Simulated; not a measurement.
# YSiNi4: one candidate structure, part 2 of 2

Aim: relax YSiNi4 from this start, structure listed in a database for this formula (Cmmm, No. 65), and see where it ends.

DFT PBE, scalar-relativistic, plane waves, PAW. The steps go on from the part before.

**4. The relaxation**

Input file input.yaml:

```yaml
crystal:
  lattice:
    - [2.5366420341, -4.1230725153, 0.0]
    - [2.5366420341, 4.1230725153, 0.0]
    - [0.0, 0.0, 3.9282154194]
  atoms:
    - { symbol: "Y", position: [0.0, 0.0, 0.0] }
    - { symbol: Si, position: [0.5, 0.5, 0.5] }
    - { symbol: Ni, position: [0.342790281, 0.657209719, 0.0] }
    - { symbol: Ni, position: [0.657209719, 0.342790281, 0.0] }
    - { symbol: Ni, position: [0.5, 0.0, 0.5] }
    - { symbol: Ni, position: [0.0, 0.5, 0.5] }
basis:
  ecutwfc: 420
kpoints:
  mp_grid: { grid: [10, 10, 10] }
hamiltonian:
  xc: pbe
scf:
  occupations: { method: gaussian, width: 0.1 }
output:
  forces: true
  stress: true
  eigenvalues: true
relax:
  adjacent_minimum: "off"
  f_tol: 0.01
  max_steps: 80
  cell: { stress_tol: 0.05 }
```

Launch:

```console
dft run input.yaml --threads 1 --pin off --max-ram 2560MiB --backend cpu --events-out ev --progress --plain --runs-dir out
```

The log of the run, cut to the lines that bear on the results:

```text
Warning: RAYON_NUM_THREADS=1 ignored (pool sized by the plan → 1); use --threads N
[...]
Pseudopotentials: kind: paw
Pseudopotential: Y, paw, valence charge 11, recommended cutoff 420 eV (normal), Y.paw
Pseudopotential: Si, paw, valence charge 4, recommended cutoff 420 eV (normal), Si.paw
Pseudopotential: Ni, paw, valence charge 18, recommended cutoff 420 eV (normal), Ni.paw
Functional definition: PBE
[...]
Crystal: 6 atoms, lattice volume = 82.169 Å³
Basis set: ecut = 420 eV, 1621 PW (Γ), exchange–correlation on 72×72×54 points (8 copies of the dense FFT grid, shifted against one another)
Bands: 53, of which v1, the nominal top of the filled ones, is band 44 counted from 1 (43 counted from 0)
Symmetry: 8 space group operations
Space group: Cmmm (ITA 65), of the structure as read, at distance tolerance 4.3e-5 Å
k-points: 186 of 1000
[...]
--- Stress (GPa, compression-positive) ---
       -0.034531       0.000000      -0.000000
        0.000000       0.004757      -0.000000
       -0.000000      -0.000000       0.000219
  P = ⅓ Tr σ = -0.0099 GPa (-0.099 kbar)
--- Band table (eV; the first three rows and the last of 186) ---
[...]
--- Relaxed structure (3 steps of the walk, 3 accepted, 1 SCFs on fresh bases) ---
  F+E_penalty+E_count = -27847.03117449 eV   max|allowed force component| = 2.036e-3 eV/Å   (the final SCF, on the basis selected at the relaxed cell)
  cell:  # Å, volume = 82.1117 Å³
    - [2.540754355841005, -4.091360779643654, 0.0]
    - [2.540754355841005, 4.091360779643654, 0.0]
    - [0.0, 0.0, 3.949521207267855]
  atoms:
    - { symbol: Y, position: [0.0, 0.0, 0.0] }
    - { symbol: Si, position: [0.5, 0.5, 0.5000000000000001] }
    - { symbol: Ni, position: [0.34212257935508883, 0.6578774206449112, 0.0] }
    - { symbol: Ni, position: [0.6578774206449112, 0.34212257935508883, 0.0] }
    - { symbol: Ni, position: [0.5, 0.0, 0.5000000000000001] }
    - { symbol: Ni, position: [0.0, 0.5, 0.5000000000000001] }
```

It took 3 min on 1 thread of Intel Xeon at 2.70GHz, shared host; peak memory 0.84 GiB.

The steps of the relaxation:

| step | E - E(step 1) (eV/cell) | largest force component (eV/Å) | pressure (GPa) | volume (Å³) |
| --- | --- | --- | --- | --- |
| 1 | 0.0000 | 0.0225 | -0.03 | 82.17 |
| 2 | -0.0030 | 0.0073 | 0.05 | 82.11 |
| 3 | -0.0039 | 0.0020 | -0.01 | 82.11 |
| 4 | -0.0039 | 0.0020 | -0.01 | 82.11 |

Step 1 is the start. Step 4 repeats the geometry before it on a plane-wave basis chosen anew for that cell, so its energy need not be comparable with the rows above.

Lengths and angles in the start's conventional setting:

|  | before | after | change |
| --- | --- | --- | --- |
| a (Å) | 5.073 | 5.082 | +0.2 % |
| b (Å) | 8.246 | 8.183 | -0.8 % |
| c (Å) | 3.928 | 3.950 | +0.5 % |
| volume (Å³/atom) | 13.69 | 13.69 | -0.1 % |
| shortest distance (Å) | 2.353 | 2.360 | +0.3 % |
| space group (0.01 Å) | Cmmm | Cmmm | same |

Forces and stress were held to the start's 8 operations: a distortion of lower symmetry was not tested.

**5. Changing settings: xc_grid 4, hubbard.sites [{species: Y, l: d, u_eff: 3.0}], hubbard.double_counting fll, mixing.algorithm broyden, mixing.beta 0.1**

Input file input.yaml:

```yaml
crystal:
  lattice:
    - [2.5407543558, -4.0913607796, 0.0]
    - [2.5407543558, 4.0913607796, 0.0]
    - [0.0, 0.0, 3.9495212073]
  atoms:
    - { symbol: "Y", position: [0.0, 0.0, 0.0] }
    - { symbol: Si, position: [0.5, 0.5, 0.5] }
    - { symbol: Ni, position: [0.3421225794, 0.6578774206, 0.0] }
    - { symbol: Ni, position: [0.6578774206, 0.3421225794, 0.0] }
    - { symbol: Ni, position: [0.5, 0.0, 0.5] }
    - { symbol: Ni, position: [0.0, 0.5, 0.5] }
basis:
  ecutwfc: 420
  xc_grid: 4
kpoints:
  mp_grid: { grid: [10, 10, 10] }
hamiltonian:
  xc: pbe
  hubbard: { sites: [{ species: "Y", l: d, u_eff: 3.0 }], double_counting: fll }
scf:
  occupations: { method: gaussian, width: 0.1 }
  mixing: { algorithm: broyden, beta: 0.1 }
output:
  forces: true
  eigenvalues: true
  stress: true
```

Launch:

```console
dft run input.yaml --threads 1 --pin off --max-ram 2560MiB --backend cpu --events-out ev --progress --plain --runs-dir out
```

The log of the run, cut to the lines that bear on the results:

```text
Warning: RAYON_NUM_THREADS=1 ignored (pool sized by the plan → 1); use --threads N
Y: projections on atomic orbitals take those of the free atom [Ar 3d10] 4s2 4p6 4d1 5s2, of charge +0.00 (hamiltonian.pseudopotentials.projection_atoms); the dataset's partial waves leave at most 3.7e-6 of an orbital's norm unspanned inside its sphere
Si: projections on atomic orbitals take those of the free atom [Ne] 3s2 3p2, of charge +0.00 (hamiltonian.pseudopotentials.projection_atoms); the dataset's partial waves leave at most 6.1e-8 of an orbital's norm unspanned inside its sphere
Ni: projections on atomic orbitals take those of the free atom [Ne] 3s2 3p6 3d8 4s2, of charge +0.00 (hamiltonian.pseudopotentials.projection_atoms); the dataset's partial waves leave at most 1.6e-6 of an orbital's norm unspanned inside its sphere
[...]
[... 1 set-up line as earlier in the session ...]
[...]
Stability not checked: this state was not tested for a lower state beside it, because the mixer in use, unlike msr1, does not test its closes by its own steps (another_mixer; see scf.mixing.algorithm and scf.lower_state_search)
Free energy (F): -27844.487054 eV
[...]
E sigma→0 (E₀):  -27844.477829 eV
Entropy (-TS):   -0.018450 eV (-3.075 meV/atom)
Fermi energy:    15.501729 eV
[...]
--- Forces (eV/Å), atoms counted from 1 ---
  atom   1  Y      0.00000000     0.00000000     0.00000000
  atom   2  Si    -0.00000000     0.00000000     0.00000000
  atom   3  Ni    -0.00000000    -0.08377981    -0.00000000
  atom   4  Ni     0.00000000     0.08377981     0.00000000
  atom   5  Ni    -0.00000000     0.00000000    -0.00000000
  atom   6  Ni    -0.00000000     0.00000000    -0.00000000
[...]
--- Stress (GPa, compression-positive) ---
        3.459120       0.000000       0.000000
        0.000000       2.562759      -0.000000
        0.000000      -0.000000       1.833703
  P = ⅓ Tr σ = 2.6185 GPa (26.185 kbar)
--- Band table (eV; the first three rows and the last of 186) ---
[...]
Occupation matrices written to <dir>
```

It took 1.9 min on 1 thread of Intel Xeon at 2.70GHz, shared host; peak memory 1.4 GiB.

```csv
run,ending,energy change,pressure (GPa),gap (eV),force (eV/Å),cycles,time
step 4,converged,0,0.0,0.00,0.00,-,3 min
variant,converged,+424.0 meV/atom (U changed: no physical gain or loss),2.6,0.00,0.08,20,1.9 min
```

Changing the numerical grids, Hubbard U and mixing moves the energy by +424.0 meV/atom, and the pressure goes from 0.0 to 2.6 GPa and the largest force goes from 0.00 to 0.08 eV/Å. The U term adds an energy of its own, so the shift says nothing about which run is better.

**6. Results**

What follows sums up all 2 parts. Changes of volume or cell count from the first structure of part 1.

Formation energies count from the elements, computed with the same settings in runs not shown here.

| quantity | value |
| --- | --- |
| cell (conventional) | a = 5.082 Å, b = 8.183 Å, c = 3.950 Å, α = 90.00°, β = 90.00°, γ = 90.00° |
| space group | Cmmm (No. 65) |
| volume | 13.69 Å³/atom |
| gap on the mesh | none (metal) |
| formation energy from the elements | -0.610 eV/atom |

In words: The space group stayed Cmmm, and from the first guess the volume went from 13.29 to 13.69 Å³/atom. With -0.61 eV/atom it lies under the elements, which doesn't yet make it stable against other compounds of them. A spin-polarised run here lost its starting moments, which speaks against magnetism, though one start doesn't rule it out.
